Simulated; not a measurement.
**C (Diamond): a point defect seen from the nuclei (Ni on a C site)**

Wanted: the field gradients around Ni on a C site in C (Diamond), cell charge -2, before and after the neighbours move. The cell is a supercell built from a structure deposited in the COD. Planned: a single point, then a relaxation, then a check of total_charge with xc with accuracy, then r2SCAN.

Computed with an electronic-structure code (DFT, PBE, plane-wave PAW, default files, scalar-relativistic, as far as a step names no other, unless a step's input says otherwise).

1 further run of the same task is left out (it didn't finish).

### 1 Starting point

Symmetry: F-43m, No. 216, cubic system. Conventional cell: a = 10.700 Å, b = 10.700 Å, c = 10.700 Å, α = 90.00°, β = 90.00°, γ = 90.00°. Ni (site symmetry -43m) has 4 C at 1.54 Å as nearest neighbours. C (site symmetry m) has 4 C at 1.54 Å as nearest neighbours. Around C (site symmetry 3m) lie 4 C at 1.54 Å. C (site symmetry 2mm) is surrounded by 4 C at 1.54 Å. C (site symmetry 3m) is surrounded by 1 Ni at 1.54 Å and 3 C at 1.54 Å. Only part of the 10 independent sites is listed.

Structure file:

```
CELL_PARAMETERS angstrom
0.00000 5.35011 5.35011
5.35011 0.00000 5.35011
5.35011 5.35011 0.00000
ATOMIC_POSITIONS crystal
Ni 0.00000 0.00000 0.00000
C 0.00000 0.00000 0.33333
C 0.00000 0.00000 0.66667
C 0.00000 0.33333 0.00000
C 0.00000 0.33333 0.33333
C 0.00000 0.33333 0.66667
C 0.00000 0.66667 0.00000
C 0.00000 0.66667 0.33333
C 0.00000 0.66667 0.66667
C 0.33333 0.00000 0.00000
C 0.33333 0.00000 0.33333
C 0.33333 0.00000 0.66667
C 0.33333 0.33333 0.00000
C 0.33333 0.33333 0.33333
C 0.33333 0.33333 0.66667
C 0.33333 0.66667 0.00000
C 0.33333 0.66667 0.33333
C 0.33333 0.66667 0.66667
C 0.66667 0.00000 0.00000
C 0.66667 0.00000 0.33333
C 0.66667 0.00000 0.66667
C 0.66667 0.33333 0.00000
C 0.66667 0.33333 0.33333
C 0.66667 0.33333 0.66667
C 0.66667 0.66667 0.00000
C 0.66667 0.66667 0.33333
C 0.66667 0.66667 0.66667
C 0.08333 0.08333 0.08333
C 0.08333 0.08333 0.41667
C 0.08333 0.08333 0.75000
C 0.08333 0.41667 0.08333
C 0.08333 0.41667 0.41667
C 0.08333 0.41667 0.75000
C 0.08333 0.75000 0.08333
C 0.08333 0.75000 0.41667
C 0.08333 0.75000 0.75000
C 0.41667 0.08333 0.08333
C 0.41667 0.08333 0.41667
C 0.41667 0.08333 0.75000
C 0.41667 0.41667 0.08333
C 0.41667 0.41667 0.41667
C 0.41667 0.41667 0.75000
C 0.41667 0.75000 0.08333
C 0.41667 0.75000 0.41667
C 0.41667 0.75000 0.75000
C 0.75000 0.08333 0.08333
C 0.75000 0.08333 0.41667
C 0.75000 0.08333 0.75000
C 0.75000 0.41667 0.08333
C 0.75000 0.41667 0.41667
C 0.75000 0.41667 0.75000
C 0.75000 0.75000 0.08333
C 0.75000 0.75000 0.41667
C 0.75000 0.75000 0.75000
```

Atom 1 of the input is the impurity.

### 2 Gradients at the starting positions

The input, input.yaml:

```yaml
crystal:
  lattice:
    - [0.0, 5.35011, 5.35011]
    - [5.35011, 0.0, 5.35011]
    - [5.35011, 5.35011, 0.0]
  atoms:
    - { symbol: Ni, position: [0.0, 0.0, 0.0], spin: 2.0 }
    - { symbol: C, position: [0.0, 0.0, 0.3333333333] }
    - { symbol: C, position: [0.0, 0.0, 0.6666666667] }
    - { symbol: C, position: [0.0, 0.3333333333, 0.0] }
    - { symbol: C, position: [0.0, 0.3333333333, 0.3333333333] }
    - { symbol: C, position: [0.0, 0.3333333333, 0.6666666667] }
    - { symbol: C, position: [0.0, 0.6666666667, 0.0] }
    - { symbol: C, position: [0.0, 0.6666666667, 0.3333333333] }
    - { symbol: C, position: [0.0, 0.6666666667, 0.6666666667] }
    - { symbol: C, position: [0.3333333333, 0.0, 0.0] }
    - { symbol: C, position: [0.3333333333, 0.0, 0.3333333333] }
    - { symbol: C, position: [0.3333333333, 0.0, 0.6666666667] }
    - { symbol: C, position: [0.3333333333, 0.3333333333, 0.0] }
    - { symbol: C, position: [0.3333333333, 0.3333333333, 0.3333333333] }
    - { symbol: C, position: [0.3333333333, 0.3333333333, 0.6666666667] }
    - { symbol: C, position: [0.3333333333, 0.6666666667, 0.0] }
    - { symbol: C, position: [0.3333333333, 0.6666666667, 0.3333333333] }
    - { symbol: C, position: [0.3333333333, 0.6666666667, 0.6666666667] }
    - { symbol: C, position: [0.6666666667, 0.0, 0.0] }
    - { symbol: C, position: [0.6666666667, 0.0, 0.3333333333] }
    - { symbol: C, position: [0.6666666667, 0.0, 0.6666666667] }
    - { symbol: C, position: [0.6666666667, 0.3333333333, 0.0] }
    - { symbol: C, position: [0.6666666667, 0.3333333333, 0.3333333333] }
    - { symbol: C, position: [0.6666666667, 0.3333333333, 0.6666666667] }
    - { symbol: C, position: [0.6666666667, 0.6666666667, 0.0] }
    - { symbol: C, position: [0.6666666667, 0.6666666667, 0.3333333333] }
    - { symbol: C, position: [0.6666666667, 0.6666666667, 0.6666666667] }
    - { symbol: C, position: [0.0833333333, 0.0833333333, 0.0833333333] }
    - { symbol: C, position: [0.0833333333, 0.0833333333, 0.4166666667] }
    - { symbol: C, position: [0.0833333333, 0.0833333333, 0.75] }
    - { symbol: C, position: [0.0833333333, 0.4166666667, 0.0833333333] }
    - { symbol: C, position: [0.0833333333, 0.4166666667, 0.4166666667] }
    - { symbol: C, position: [0.0833333333, 0.4166666667, 0.75] }
    - { symbol: C, position: [0.0833333333, 0.75, 0.0833333333] }
    - { symbol: C, position: [0.0833333333, 0.75, 0.4166666667] }
    - { symbol: C, position: [0.0833333333, 0.75, 0.75] }
    - { symbol: C, position: [0.4166666667, 0.0833333333, 0.0833333333] }
    - { symbol: C, position: [0.4166666667, 0.0833333333, 0.4166666667] }
    - { symbol: C, position: [0.4166666667, 0.0833333333, 0.75] }
    - { symbol: C, position: [0.4166666667, 0.4166666667, 0.0833333333] }
    - { symbol: C, position: [0.4166666667, 0.4166666667, 0.4166666667] }
    - { symbol: C, position: [0.4166666667, 0.4166666667, 0.75] }
    - { symbol: C, position: [0.4166666667, 0.75, 0.0833333333] }
    - { symbol: C, position: [0.4166666667, 0.75, 0.4166666667] }
    - { symbol: C, position: [0.4166666667, 0.75, 0.75] }
    - { symbol: C, position: [0.75, 0.0833333333, 0.0833333333] }
    - { symbol: C, position: [0.75, 0.0833333333, 0.4166666667] }
    - { symbol: C, position: [0.75, 0.0833333333, 0.75] }
    - { symbol: C, position: [0.75, 0.4166666667, 0.0833333333] }
    - { symbol: C, position: [0.75, 0.4166666667, 0.4166666667] }
    - { symbol: C, position: [0.75, 0.4166666667, 0.75] }
    - { symbol: C, position: [0.75, 0.75, 0.0833333333] }
    - { symbol: C, position: [0.75, 0.75, 0.4166666667] }
    - { symbol: C, position: [0.75, 0.75, 0.75] }
magnetization:
  spin_polarized: true
total_charge: -2
kpoints:
  mp_grid: { grid: [3, 3, 3] }
scf:
  occupations: { method: fermi_dirac, width: 0.01 }
hamiltonian:
  xc: pbe
  pseudopotentials: { kind: paw }
output:
  forces: true
  stress: true
  populations: true
  efg: { quadrupole_moments_barn: { Ni: 0.162 }, contact_densities: true }
```

On the command line:

```
> dft run input.yaml --threads 1 --pin off --max-ram 3072MiB --backend cpu --events-out ev --progress --plain --runs-dir out
```

The log of the run:

```text
Warning: RAYON_NUM_THREADS=1 ignored (pool sized by the plan → 1); use --threads N
Engine: dft, aarch64-unknown-linux-gnu
Pseudopotentials: kind: paw
Pseudopotential: Ni, paw, valence charge 18, recommended cutoff 420 eV (normal), Ni.paw
Pseudopotential: C, paw, valence charge 4, recommended cutoff 420 eV (normal), C.paw
Functional definition: PBE
  parameter kappa = 0.804
  parameter beta = 0.06672455060314922
  exchange = pbe_x(kappa = kappa, mu = beta*pi^2/3)
  correlation = pbe_c(beta = beta)
Crystal: 54 atoms, lattice volume = 306.280 Å³
Basis set: ecut = 420 eV, 5961 PW (Γ), exchange–correlation on 108×108×108 points (8 copies of the dense FFT grid, shifted against one another)
Bands: 171, of which v1, the nominal top of the filled ones, is band 116 counted from 1 (115 counted from 0)
Symmetry: 24 space group operations
Space group: F-43m (ITA 216), of the structure as read, at distance tolerance 6.7e-5 Å
Magnetic group: BNS 216.74 (UNI 1576), of the structure as read, at distance tolerance 6.7e-5 Å
k-points: 4 of 27 (time reversal used)
Non-local potential: Ni, projectors of the file, l = 0: 3, l = 1: 2, l = 2: 3, l = 3: 1
Non-local potential: C, projectors of the file, l = 0: 2, l = 1: 2, l = 2: 1
PAW form: soft (Blöchl's): semilocal exchange-correlation on the pseudo side does not see the compensation charge
PAW one-centre angular grid: Ni, 590 points (default); XC on 64 Gauss nodes
PAW one-centre angular grid: C, 110 points (default); XC on 64 Gauss nodes
Initial density: superposition of atomic densities (chi_scale 0.1, normalization cell, long waves kept (reshape's long-wave potential 0.24 eV rms))
Starting moments: Σ|m| = 2 μB on 1 of 54 sites
Initial wavefunctions: pseudopotential atomic-orbital guess
Functional: x = pbe(κ = 0.804, μ = 0.2195149727645171), c = pbe(β = 0.06672455060314922)
SCF iter   1: F=—  HF=-19095.365218 eV  |F-HF|=—  |Δ(HF+E_count)|=         —  Δρ=7.82e-2 (↑7.82e-2 ↓7.39e-2)  dr2=5.66e1  dr2_m=1.20e0  M=2.000 μB ∫|m|=2.001 μB  β_m=0.30  ethr=3.10e-3  ⟨swp⟩=5.2  Hψ=5440  notcnv=0  defer=147
Mixer restart at iter 1: flushing history
preconditioner: auto → Resta (q_TF=auto, 2.605 Å⁻¹)  ε∞=4.5  [insulator: Δε(μ)=0.156 eV  Ē_g=16.856 eV  σ=0.010 eV  W_gap=0.92  n_scr=88 (ndim 8)  ℏωp=31.8 eV  f_vac=0.000  D(μ)=3.40/eV (n_scr^D=14)  ε∞_Penn≈4.5]
spin=Collinear: Resta preconditioning applied to the charge; magnetization (m = ρ↑ − ρ↓) channel mixes plain (no charge-response kernel on spin).
SCF iter   2: F=—  HF=-19088.944286 eV  |F-HF|=—  |Δ(HF+E_count)|=    6.42e0  Δρ=6.52e-2 (↑5.56e-2 ↓6.52e-2)  dr2=3.08e1  dr2_m=2.65e0  M=1.186 μB ∫|m|=1.187 μB  β_m=0.65  ethr=3.10e-3  ⟨swp⟩=3.4  Hψ=2492  notcnv=0  defer=373
[... 1 line left out ...]
spin=Collinear: Kerker preconditioning applied to the charge; magnetization (m = ρ↑ − ρ↓) channel mixes plain (no charge-response kernel on spin).
[... 5 lines left out ...]
spin=Collinear: Resta preconditioning applied to the charge; magnetization (m = ρ↑ − ρ↓) channel mixes plain (no charge-response kernel on spin).
[... 5 lines left out ...]
SCF iter  12: F=—  HF=-19087.075786 eV  |F-HF|=—  |Δ(HF+E_count)|=   1.75e-7  Δρ=4.76e-6 (↑4.76e-6 ↓4.55e-6)  dr2=2.10e-7  dr2_m=1.34e-10  M=0.591 μB ∫|m|=0.597 μB  β_m=0.80  ethr=4.59e-10  ⟨swp⟩=2.0  Hψ=2290  notcnv=0  defer=374
SCF iter  13: F=—  HF=-19087.075786 eV  |F-HF|=—  |Δ(HF+E_count)|=   6.03e-9  Δρ=1.42e-6 (↑1.31e-6 ↓1.42e-6)  dr2=1.70e-8  dr2_m=1.90e-11  M=0.591 μB ∫|m|=0.597 μB  β_m=0.80  ethr=9.07e-11  ⟨swp⟩=2.0  Hψ=1540  notcnv=0  defer=374
SCF iter  14: F=-19087.075786 eV  HF=-19087.075786 eV  |F-HF|=1.47e-9  |Δ(HF+E_count)|=  4.73e-10  Δρ=4.00e-7 (↑3.66e-7 ↓4.00e-7)  dr2=1.56e-9  dr2_m=2.20e-12  M=0.591 μB ∫|m|=0.597 μB  ethr=7.34e-12  ⟨swp⟩=14.0  Hψ=7599  notcnv=0
SCF 1 converged in 14 iterations: F = -19087.075786 eV  dr2 = 1.56e-9
SCF converged after 14 iterations
Magnetization: 0.5906 μB (116.2953 up, 115.7047 down)
Absolute magnetization: 0.5968 μB (∫|ρ↑−ρ↓|, with the PAW one-centre terms)
[... 91 lines left out ...]
  atom  34  C  V_zz =    -4.122765   η = 0.0000   by run symmetry: allowed
            electrostatic potential = -421.553557 V   contact ρ = 867.367972 e/Å³   contact ρ_s (e/Å³): all electrons +0.097360, valence +0.125208
  atom  35  C  V_zz =    +0.340212   η = 0.4297   by run symmetry: allowed
            electrostatic potential = -419.539427 V   contact ρ = 866.430942 e/Å³   contact ρ_s (e/Å³): all electrons +0.003095, valence +0.004183
  atom  36  C  V_zz =    +0.340212   η = 0.4297   by run symmetry: allowed
            electrostatic potential = -419.539427 V   contact ρ = 866.430942 e/Å³   contact ρ_s (e/Å³): all electrons +0.003095, valence +0.004183
  atom  37  C  V_zz =    +0.464798   η = 0.1078   by run symmetry: allowed
            electrostatic potential = -419.831772 V   contact ρ = 866.628864 e/Å³   contact ρ_s (e/Å³): all electrons +0.024827, valence +0.032584
  atom  38  C  V_zz =    +0.464798   η = 0.1078   by run symmetry: allowed
            electrostatic potential = -419.831772 V   contact ρ = 866.628864 e/Å³   contact ρ_s (e/Å³): all electrons +0.024827, valence +0.032584
  atom  39  C  V_zz =    +0.340212   η = 0.4297   by run symmetry: allowed
            electrostatic potential = -419.539427 V   contact ρ = 866.430942 e/Å³   contact ρ_s (e/Å³): all electrons +0.003095, valence +0.004183
  atom  40  C  V_zz =    +0.464798   η = 0.1078   by run symmetry: allowed
            electrostatic potential = -419.831772 V   contact ρ = 866.628864 e/Å³   contact ρ_s (e/Å³): all electrons +0.024827, valence +0.032584
  atom  41  C  V_zz =    -0.102288   η = 0.0000   by run symmetry: allowed
            electrostatic potential = -419.267215 V   contact ρ = 866.390106 e/Å³   contact ρ_s (e/Å³): all electrons -0.000136, valence +0.000490
  atom  42  C  V_zz =    -0.102288   η = 0.0000   by run symmetry: allowed
            electrostatic potential = -419.267215 V   contact ρ = 866.390106 e/Å³   contact ρ_s (e/Å³): all electrons -0.000136, valence +0.000490
  atom  43  C  V_zz =    +0.340212   η = 0.4297   by run symmetry: allowed
            electrostatic potential = -419.539427 V   contact ρ = 866.430942 e/Å³   contact ρ_s (e/Å³): all electrons +0.003095, valence +0.004183
  atom  44  C  V_zz =    -0.102288   η = 0.0000   by run symmetry: allowed
            electrostatic potential = -419.267215 V   contact ρ = 866.390106 e/Å³   contact ρ_s (e/Å³): all electrons -0.000136, valence +0.000490
  atom  45  C  V_zz =    +0.340212   η = 0.4297   by run symmetry: allowed
            electrostatic potential = -419.539427 V   contact ρ = 866.430942 e/Å³   contact ρ_s (e/Å³): all electrons +0.003095, valence +0.004183
  atom  46  C  V_zz =    -4.122765   η = 0.0000   by run symmetry: allowed
            electrostatic potential = -421.553557 V   contact ρ = 867.367972 e/Å³   contact ρ_s (e/Å³): all electrons +0.097360, valence +0.125208
  atom  47  C  V_zz =    +0.340212   η = 0.4297   by run symmetry: allowed
            electrostatic potential = -419.539427 V   contact ρ = 866.430942 e/Å³   contact ρ_s (e/Å³): all electrons +0.003095, valence +0.004183
  atom  48  C  V_zz =    +0.340212   η = 0.4297   by run symmetry: allowed
            electrostatic potential = -419.539427 V   contact ρ = 866.430942 e/Å³   contact ρ_s (e/Å³): all electrons +0.003095, valence +0.004183
  atom  49  C  V_zz =    +0.340212   η = 0.4297   by run symmetry: allowed
            electrostatic potential = -419.539427 V   contact ρ = 866.430942 e/Å³   contact ρ_s (e/Å³): all electrons +0.003095, valence +0.004183
  atom  50  C  V_zz =    -0.102288   η = 0.0000   by run symmetry: allowed
            electrostatic potential = -419.267215 V   contact ρ = 866.390106 e/Å³   contact ρ_s (e/Å³): all electrons -0.000136, valence +0.000490
  atom  51  C  V_zz =    +0.340212   η = 0.4297   by run symmetry: allowed
            electrostatic potential = -419.539427 V   contact ρ = 866.430942 e/Å³   contact ρ_s (e/Å³): all electrons +0.003095, valence +0.004183
  atom  52  C  V_zz =    +0.340212   η = 0.4297   by run symmetry: allowed
            electrostatic potential = -419.539427 V   contact ρ = 866.430942 e/Å³   contact ρ_s (e/Å³): all electrons +0.003095, valence +0.004183
  atom  53  C  V_zz =    +0.340212   η = 0.4297   by run symmetry: allowed
            electrostatic potential = -419.539427 V   contact ρ = 866.430942 e/Å³   contact ρ_s (e/Å³): all electrons +0.003095, valence +0.004183
  atom  54  C  V_zz =    +0.000000   η = 0.0000   by run symmetry: forbidden
            electrostatic potential = -419.273728 V   contact ρ = 866.421498 e/Å³   contact ρ_s (e/Å³): all electrons -0.003553, valence -0.003285
--- Band table (eV; the first three rows and the last of 8) ---
[... 4 lines left out ...]
--- Löwdin populations: 54 sites ---
  site symbol       q [e]    m [muB]
[... 54 lines left out ...]
  spilling = 0.004497 (of n_electrons = 232.000000)
```

Wall time 2.2 min (1 thread of Arm Neoverse V1, shared host); peak memory 0.92 GiB.

The run ends with no gap over 0.1 eV on the mesh, largest force 12.625 eV/Å, pressure 16.4 GPa, net moment 0.59 μB.

Like atoms gathered into sites:

| site | atoms | distance from the defect (Å) | V_zz (10²¹ V/m²) | η | C_Q (MHz) | m (μB) | B_c (T) |
| --- | --- | --- | --- | --- | --- | --- | --- |
| Ni | 1 | 0.00 | 0.00 | – | 0 (⁶¹Ni) | 0.15 | -1.0 |
| C28 | 28, 30, 34, 46 | 1.54 | -4.12 | 0.00 | – | 0.02 | 0.8 |
| C2 | 2, 3, 4, 6, … | 2.52 | -0.85 | 0.22 | – | 0.00 | 0.2 |
| C33 | 33, 35, 36, 39, … | 2.96 | 0.34 | 0.43 | – | 0.00 | 0.0 |
| C15 | 15, 17, 18, 23, … | 3.57 | -0.14 | 0.92 | – | 0.00 | 0.0 |
| C29 | 29, 31, 32, 37, … | 3.89 | 0.46 | 0.11 | – | 0.01 | 0.2 |
| C5 | 5, 11, 13, 14 | 4.37 | 0.25 | 0.00 | – | 0.00 | 0.0 |
| C9 | 9, 21, 25, 27 | 4.37 | 0.20 | 0.00 | – | 0.00 | 0.0 |
| C41 | 41, 42, 44, 50 | 4.63 | -0.10 | 0.00 | – | 0.00 | 0.0 |
| C54 | 54 | 4.63 | 0.00 | – | – | 0.00 | 0.0 |

C_Q = eQV_zz/h, which is 24.18 MHz for Q = 1 b and V_zz = 10²¹ V/m²; η = (V_xx − V_yy)/V_zz. Quadrupole moments are those of Pyykkö's year-2017 table. A dash under C_Q marks elements without a common quadrupolar isotope.

B_c = (2μ₀/3) μB (ρ↑ − ρ↓) at the nucleus, 7.77 T per e/Å³, positive along the run's up direction; orbital and dipolar fields are not in it. One atom of each site is listed; partners with reversed moments have reversed fields.

Direction of the V_zz axis (Cartesian unit vector):

| site | atom | x | y | z |
| --- | --- | --- | --- | --- |
| C2 | 2 | -0.53 | -0.53 | 0.66 |
| C5 | 5 | -0.58 | 0.58 | 0.58 |
| C9 | 9 | 0.58 | -0.58 | -0.58 |
| C28 | 28 | 0.58 | 0.58 | 0.58 |
| C29 | 29 | -0.71 | 0.71 | 0.00 |
| C33 | 33 | 0.71 | -0.71 | -0.07 |
| C41 | 41 | 0.58 | 0.58 | 0.58 |

[end of part 1 of 4]
